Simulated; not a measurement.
# Ni3P (Nickelphosphide): from the listed structure to its properties, part 2 of 3

The task, for Ni3P (Nickelphosphide): find the equilibrium cell and see whether it has a gap, which orbitals make up the states near it and how charge is shared.

DFT PBEsol, scalar-relativistic, plane waves, PAW. The steps go on from the part before.

## 4. The relaxation

Contents of input.yaml:

```yaml
crystal:
  lattice:
    - [-4.416072412, 4.416072412, 2.1618396665]
    - [4.416072412, -4.416072412, 2.1618396665]
    - [4.416072412, 4.416072412, -2.1618396665]
  atoms:
    - { symbol: Ni, position: [0.353265354, 0.3182548775, 0.1891721665] }
    - { symbol: Ni, position: [0.6817451225, 0.870917289, 0.0350104765] }
    - { symbol: Ni, position: [0.129082711, 0.1640931875, 0.8108278335] }
    - { symbol: Ni, position: [0.8359068125, 0.646734646, 0.9649895235] }
    - { symbol: Ni, position: [0.0084214801, 0.3413450644, 0.3979271746] }
    - { symbol: Ni, position: [0.6586549356, 0.0565821103, 0.6670764157] }
    - { symbol: Ni, position: [0.9434178897, 0.6104943054, 0.6020728254] }
    - { symbol: Ni, position: [0.3895056946, 0.9915785199, 0.3329235843] }
    - { symbol: Ni, position: [0.97486372, 0.9229615153, 0.3887727581] }
    - { symbol: Ni, position: [0.0770384847, 0.4658112428, 0.0519022047] }
    - { symbol: Ni, position: [0.5341887572, 0.5860909619, 0.6112272419] }
    - { symbol: Ni, position: [0.4139090381, 0.02513628, 0.9480977953] }
    - { symbol: P, position: [0.5282024374, 0.7656429801, 0.3335308088] }
    - { symbol: P, position: [0.2343570199, 0.5678878287, 0.7625594574] }
    - { symbol: P, position: [0.4321121713, 0.1946716287, 0.6664691912] }
    - { symbol: P, position: [0.8053283713, 0.4717975626, 0.2374405426] }
basis:
  ecutwfc: 420
kpoints:
  mp_grid: { grid: [10, 10, 10] }
hamiltonian:
  xc: pbesol
scf:
  occupations: { method: gaussian, width: 0.1 }
output:
  forces: true
  stress: true
  eigenvalues: true
relax:
  adjacent_minimum: "off"
  f_tol: 0.005
  max_steps: 80
  cell: { stress_tol: 0.05 }
```

The run is started by

```console
> dft run input.yaml --threads 8 --pin off --max-ram 22528MiB --backend cpu --events-out ev --progress --plain --runs-dir out
```

What it wrote:

```text
Warning: RAYON_NUM_THREADS=8 ignored (pool sized by the plan → 8); use --threads N
Engine: dft, x86_64-unknown-linux-gnu
Pseudopotentials: kind: paw
Pseudopotential: Ni, paw, valence charge 18, recommended cutoff 420 eV (normal), Ni.paw
Pseudopotential: P, paw, valence charge 5, recommended cutoff 420 eV (normal), P.paw
Functional definition: PBEsol
  exchange = pbesol_x
  correlation = pbesol_c
Crystal: 16 atoms, lattice volume = 168.638 Å³
Basis set: ecut = 420 eV, 3283 PW (Γ), exchange–correlation on 90×90×90 points (8 copies of the dense FFT grid, shifted against one another)
Bands: 142, of which v1, the nominal top of the filled ones, is band 118 counted from 1 (117 counted from 0)
Symmetry: 4 space group operations
Space group: I-4 (ITA 82), of the structure as read, at distance tolerance 5.5e-5 Å
k-points: 144 of 1000 (time reversal used)
Non-local potential: Ni, projectors of the file, l = 0: 3, l = 1: 2, l = 2: 3, l = 3: 1
Non-local potential: P, projectors of the file, l = 0: 2, l = 1: 2, l = 2: 2
PAW form: soft (Blöchl's): semilocal exchange-correlation on the pseudo side does not see the compensation charge
PAW frozen core: Ni, regenerated for the run's functional, and the local potential with it (the file was generated under x = pbe(κ = 0.804, μ = 0.2195149727645171), c = pbe(β = 0.06672455060314922))
PAW frozen core: P, regenerated for the run's functional, and the local potential with it (the file was generated under x = pbe(κ = 0.804, μ = 0.2195149727645171), c = pbe(β = 0.06672455060314922))
PAW one-centre angular grid: Ni, 590 points (default); XC on 64 Gauss nodes
PAW one-centre angular grid: P, 110 points (default); XC on 64 Gauss nodes
Initial density: superposition of atomic densities (neutral atoms: chi_scale 0, normalization atom), corrected by the library's trained network
Initial wavefunctions: pseudopotential atomic-orbital guess
Functional: x = pbesol(κ = 0.804, μ = 0.12345679012345678), c = pbesol(β = 0.046)
SCF iter   1: F=—  HF=-72628.186274 eV  |F-HF|=—  |Δ(HF+E_count)|=         —  Δρ=2.31e-2  dr2=4.79e-1  ethr=1.77e-3  ⟨swp⟩=5.0  Hψ=71944  notcnv=0  defer=165
preconditioner: auto → Kerker (q_TF=auto, 2.885 Å⁻¹)  [metal: Δε(μ)=0.002 eV  Ē_g=7.860 eV  σ=0.100 eV  W_gap=0.01  n_scr=56 (ndim 8)  ℏωp=33.8 eV  f_vac=0.000  D(μ)=8.65/eV (n_scr^D=78)]
SCF iter   2: F=—  HF=-72628.095111 eV  |F-HF|=—  |Δ(HF+E_count)|=   9.12e-2  Δρ=5.75e-3  dr2=3.85e-2  ethr=2.03e-4  ⟨swp⟩=3.0  Hψ=41485  notcnv=0  defer=2254
SCF iter   3: F=—  HF=-72628.088267 eV  |F-HF|=—  |Δ(HF+E_count)|=   6.84e-3  Δρ=1.93e-3  dr2=7.37e-3  ethr=1.63e-5  ⟨swp⟩=1.3  Hψ=18515  notcnv=0  defer=2254
SCF iter   4: F=—  HF=-72628.086608 eV  |F-HF|=—  |Δ(HF+E_count)|=   1.66e-3  Δρ=5.08e-4  dr2=7.47e-4  ethr=3.12e-6  ⟨swp⟩=2.0  Hψ=24573  notcnv=0  defer=2254
SCF iter   5: F=—  HF=-72628.086557 eV  |F-HF|=—  |Δ(HF+E_count)|=   5.15e-5  Δρ=1.42e-4  dr2=6.49e-5  ethr=3.17e-7  ⟨swp⟩=2.3  Hψ=27665  notcnv=0  defer=2254
SCF iter   6: F=—  HF=-72628.086558 eV  |F-HF|=—  |Δ(HF+E_count)|=   1.20e-6  Δρ=5.33e-5  dr2=7.56e-6  ethr=2.75e-8  ⟨swp⟩=2.0  Hψ=31860  notcnv=0  defer=2254
SCF iter   7: F=—  HF=-72628.086559 eV  |F-HF|=—  |Δ(HF+E_count)|=   7.36e-7  Δρ=2.07e-5  dr2=8.89e-7  ethr=3.21e-9  ⟨swp⟩=2.4  Hψ=35413  notcnv=0  defer=2254
SCF iter   8: F=—  HF=-72628.086559 eV  |F-HF|=—  |Δ(HF+E_count)|=   1.07e-7  Δρ=9.50e-6  dr2=2.10e-7  ethr=3.77e-10  ⟨swp⟩=2.0  Hψ=28518  notcnv=0  defer=2254
SCF iter   9: F=-72628.086559 eV  HF=-72628.086559 eV  |F-HF|=7.65e-9  |Δ(HF+E_count)|=   2.34e-8  Δρ=2.25e-6  dr2=8.99e-9  ethr=4.24e-11  ⟨swp⟩=8.9  Hψ=94599  notcnv=0
SCF 1 converged in 9 iterations: F = -72628.086559 eV  dr2 = 8.99e-9
relax step   1: F+E_penalty+E_count = -72628.08655876 eV  Δ(F+E_penalty+E_count) = +0.000e0 eV  max|allowed force component| = 1.394e-2 eV/Å  Δτ_max = 0.0000 Å  P = +0.040 GPa  Ω = 168.638 Å³  (9 SCF iters, dr2 threshold 1.00e-7 eV, accepted)
[... 13 lines left out ...]
relax step   2: F+E_penalty+E_count = -72628.08661328 eV  Δ(F+E_penalty+E_count) = -5.452e-5 eV  max|allowed force component| = 1.154e-2 eV/Å  Δτ_max = 0.0004 Å  P = +0.019 GPa  Ω = 168.652 Å³  energy of the carried Pulay correction = -5.549e-6 eV  (6 SCF iters, dr2 threshold 1.65e-8 eV, accepted)
[... 11 lines left out ...]
relax step   3: F+E_penalty+E_count = -72628.08674113 eV  Δ(F+E_penalty+E_count) = -1.278e-4 eV  max|allowed force component| = 2.566e-3 eV/Å  Δτ_max = 0.0023 Å  P = +0.053 GPa  Ω = 168.624 Å³  energy of the carried Pulay correction = +5.710e-6 eV  (6 SCF iters, dr2 threshold 8.32e-9 eV, accepted)
[... 12 lines left out ...]
relax step   4: F+E_penalty+E_count = -72628.08673537 eV  Δ(F+E_penalty+E_count) = +5.759e-6 eV  max|allowed force component| = 7.956e-4 eV/Å  Δτ_max = 0.0003 Å  P = -0.000 GPa  Ω = 168.663 Å³  energy of the carried Pulay correction = -9.773e-6 eV  (6 SCF iters, dr2 threshold 9.72e-9 eV, accepted)
[... 16 lines left out ...]
relax step   5: F+E_penalty+E_count = -72628.08674401 eV  Δ(F+E_penalty+E_count) = -8.643e-6 eV  max|allowed force component| = 7.943e-4 eV/Å  Δτ_max = 0.0000 Å  P = -0.000 GPa  Ω = 168.663 Å³  stress off target by 6.14e-4 GPa  SCF on the basis re-selected at this cell (its energy is not comparable with the rows above)  (8 SCF iters)
basis re-selected at this cell: Δ(F+E_penalty+E_count) = -8.643e-6 eV, ΔP = -0.000 GPa vs the last step (what re-selecting the basis moved, of the pressure what is left beyond the Pulay correction that the steps carried, after the strain that the cell walked since its last selection, with what the two solves' SCF thresholds leave and, on support functions, any second-order correction that the steps lacked; it is no measure of the basis error at this ecutwfc). This SCF's stress stands 6.14e-4 GPa from its target on what of the cell is left free (relax.cell.stress_tol is 5.00e-2 GPa) and its largest allowed force component is 7.94e-4 eV/Å (relax.f_tol is 5.00e-3 eV/Å): within both
SCF converged after 8 iterations
Free energy (F): -72628.086744 eV
Harris-Foulkes:  -72628.086744 eV  (|F-HF|=1.46e-11)
Internal energy: -72628.043581 eV  (E = F + TS)
E sigma→0 (E₀):  -72628.065162 eV
Entropy (-TS):   -0.043163 eV (-2.698 meV/atom)
Fermi energy:    18.273951 eV
--- Per-component energies (eV) ---
  E_band       = -3218.017384
  E_kinetic    = 3730.313644
  E_local      = -44635.458291  (includes V_loc(G=0)·N_el)
  E_nonlocal   = 7801.787364
  E_hartree    = 18916.337169
  E_xc         = -1276.355609
  E_vxc        = -1579.396819  (∫ρ·V_xc dr)
  E_paw        = -21386.021388  (= ΣΔE_a)
  E_vpaw       = -6367.943416  (= ΣTr[D̂ρ^β])
  E_aug_tail   = 0.005775  (compensation charges beyond the density's cutoff)
  E_ewald      = -35781.204096
  E_core_change = 2.551850  (= ΣΔE_core)
  E_smearing   = -0.043163  (= −TS)
  E_closure    = -0.000000  (closes the sum)
  Σ components = -72628.086744   (vs F -72628.086744, Δ=0.00e0)
--- Forces (eV/Å), atoms counted from 1 ---
  atom   1  Ni     0.00040085    -0.00015613    -0.00015168
  atom   2  Ni    -0.00015613    -0.00040085     0.00015168
  atom   3  Ni    -0.00040085     0.00015613    -0.00015168
  atom   4  Ni     0.00015613     0.00040085     0.00015168
  atom   5  Ni     0.00014980    -0.00011965    -0.00038616
  atom   6  Ni    -0.00011965    -0.00014980     0.00038616
  atom   7  Ni    -0.00014980     0.00011965    -0.00038616
  atom   8  Ni     0.00011965     0.00014980     0.00038616
  atom   9  Ni     0.00037397    -0.00018030    -0.00005697
  atom  10  Ni    -0.00018030    -0.00037397     0.00005697
  atom  11  Ni    -0.00037397     0.00018030    -0.00005697
  atom  12  Ni     0.00018030     0.00037397     0.00005697
  atom  13  P     -0.00079430     0.00047300     0.00015928
  atom  14  P      0.00047300     0.00079430    -0.00015928
  atom  15  P      0.00079430    -0.00047300     0.00015928
  atom  16  P     -0.00047300    -0.00079430    -0.00015928
  max |Σ_I F_I| component: 6.25e-17 eV/Å
--- Stress (GPa, compression-positive) ---
       -0.000614       0.000000       0.000000
       -0.000000      -0.000614       0.000000
        0.000000       0.000000      -0.000005
  P = ⅓ Tr σ = -0.0004 GPa (-0.004 kbar)
--- Band table (eV; the first three rows and the last of 144) ---
  k-point 0: bands = ["-84.9839", "-84.9764", "-84.9726", "-84.9726", "-84.7579", "-84.7579", "-84.7530", "-84.7530", "-84.5373", "-84.5317", "-84.5256", "-84.5256", "-45.6959", "-45.6596", "-45.6596", "-45.6391", "-45.5537", "-45.5496", "-45.5496", "-45.5212", "-45.5068", "-45.4954", "-45.4954", "-45.4840", "-45.4831", "-45.4812", "-45.4208", "-45.4208", "-45.3265", "-45.3265", "-45.3252", "-45.3251", "-45.2768", "-45.2768", "-45.2757", "-45.2615", "-45.1591", "-45.1372", "-45.1372", "-45.1293", "-45.0869", "-45.0802", "-45.0802", "-45.0739", "-44.9345", "-44.9170", "-44.8500", "-44.8500", "3.8891", "5.7530", "5.7530", "6.4193", "9.9947", "10.3406", "11.4457", "11.4457", "12.3171", "12.3171", "12.5333", "12.9556", "12.9918", "13.0119", "13.0119", "13.2107", "13.9034", "14.3027", "14.3476", "14.4815", "14.4815", "14.4825", "14.6724", "14.7328", "14.7328", "14.8985", "14.8985", "15.0349", "15.2255", "15.2460", "15.2500", "15.2500", "15.2570", "15.5139", "15.6435", "15.6463", "15.7921", "15.7921", "15.8973", "15.8973", "16.0005", "16.1344", "16.2148", "16.3828", "16.3961", "16.3961", "16.4813", "16.6074", "16.6811", "16.6811", "16.7021", "16.8724", "16.8724", "16.9138", "16.9249", "17.1121", "17.1599", "17.1599", "17.2621", "17.2807", "17.3754", "17.3754", "17.5130", "17.6917", "17.7326", "17.7326", "17.8074", "18.3039", "18.3511", "18.3511", "18.7785", "18.7785", "19.0840", "19.1711", "19.2258", "19.2258", "19.8401", "21.7202", "21.8401", "21.8401", "22.5977", "22.9531", "23.9402", "24.4165", "24.5157", "24.5157", "24.7393", "25.0676", "25.0676", "25.4029", "25.7087", "25.7087", "26.1152", "26.1152"]
[... 3 lines left out ...]
--- Relaxed structure (4 steps of the walk, 4 accepted, 1 SCFs on fresh bases) ---
  F+E_penalty+E_count = -72628.08674401 eV   max|allowed force component| = 7.943e-4 eV/Å   (the final SCF, on the basis selected at the relaxed cell)
  cell:  # Å, volume = 168.6627 Å³
    - [-4.418050196449211, 4.418050196449211, 2.1602193588997762]
    - [4.418050196449211, -4.418050196449211, 2.1602193588997762]
    - [4.418050196449211, 4.418050196449211, -2.1602193588997762]
  atoms:
    - { symbol: Ni, position: [0.353517485959629, 0.3181649994474957, 0.18893996975525215] }
    - { symbol: Ni, position: [0.6818350005525043, 0.8707749703077565, 0.03535248651213327] }
    - { symbol: Ni, position: [0.12922502969224348, 0.16457751620437683, 0.8110600302447479] }
    - { symbol: Ni, position: [0.8354224837956234, 0.6464825140403712, 0.9646475134878669] }
    - { symbol: Ni, position: [0.008483208727440048, 0.34140134751956897, 0.39812848162887127] }
    - { symbol: Ni, position: [0.658598652480431, 0.05672713410930231, 0.667081861207871] }
    - { symbol: Ni, position: [0.9432728658906977, 0.610354727098569, 0.6018715183711288] }
    - { symbol: Ni, position: [0.3896452729014312, 0.9915167912725602, 0.33291813879212906] }
    - { symbol: Ni, position: [0.9752839463122934, 0.9232919685007255, 0.3888280432121524] }
    - { symbol: Ni, position: [0.07670803149927458, 0.465536074711427, 0.051991977811567947] }
    - { symbol: Ni, position: [0.534463925288573, 0.5864559031001408, 0.6111719567878477] }
    - { symbol: Ni, position: [0.4135440968998593, 0.024716053687706796, 0.9480080221884324] }
    - { symbol: P, position: [0.5281900897226922, 0.7653641041616741, 0.33379602859889457] }
    - { symbol: P, position: [0.2346358958383259, 0.5684319244372207, 0.7628259855610182] }
    - { symbol: P, position: [0.43156807556277954, 0.19439406112379753, 0.6662039714011054] }
    - { symbol: P, position: [0.8056059388762025, 0.4718099102773079, 0.23717401443898198] }
```

Wall time 17 min (8 threads of AMD EPYC (Zen 3), shared host); peak memory 3.1 GiB.

Step by step:

| step | energy from step 1 (eV/cell) | largest force component (eV/Å) | pressure (GPa) | volume (Å³) |
| --- | --- | --- | --- | --- |
| 1 | 0.0000 | 0.0139 | 0.04 | 168.64 |
| 2 | -0.0001 | 0.0115 | 0.02 | 168.65 |
| 3 | -0.0002 | 0.0026 | 0.05 | 168.62 |
| 4 | -0.0002 | 0.0008 | 0.00 | 168.66 |
| 5 | -0.0002 | 0.0008 | 0.00 | 168.66 |

Step 1 is the start. Step 5 repeats the geometry before it on a plane-wave basis chosen anew for that cell, so its energy need not be comparable with the rows above.

Lengths and angles in the start's conventional setting:

|  | before | after | change |
| --- | --- | --- | --- |
| a (Å) | 8.832 | 8.836 | 0.0 % |
| b (Å) | 8.832 | 8.836 | 0.0 % |
| c (Å) | 4.324 | 4.320 | -0.1 % |
| volume (Å³/atom) | 10.54 | 10.54 | 0.0 % |
| shortest distance (Å) | 2.185 | 2.186 | 0.0 % |
| space group (0.01 Å) | I-4 | I-4 | same |

Forces and stress were held to the start's 4 operations: a distortion of lower symmetry was not tested.

(Part 2 of 3 ends here.)
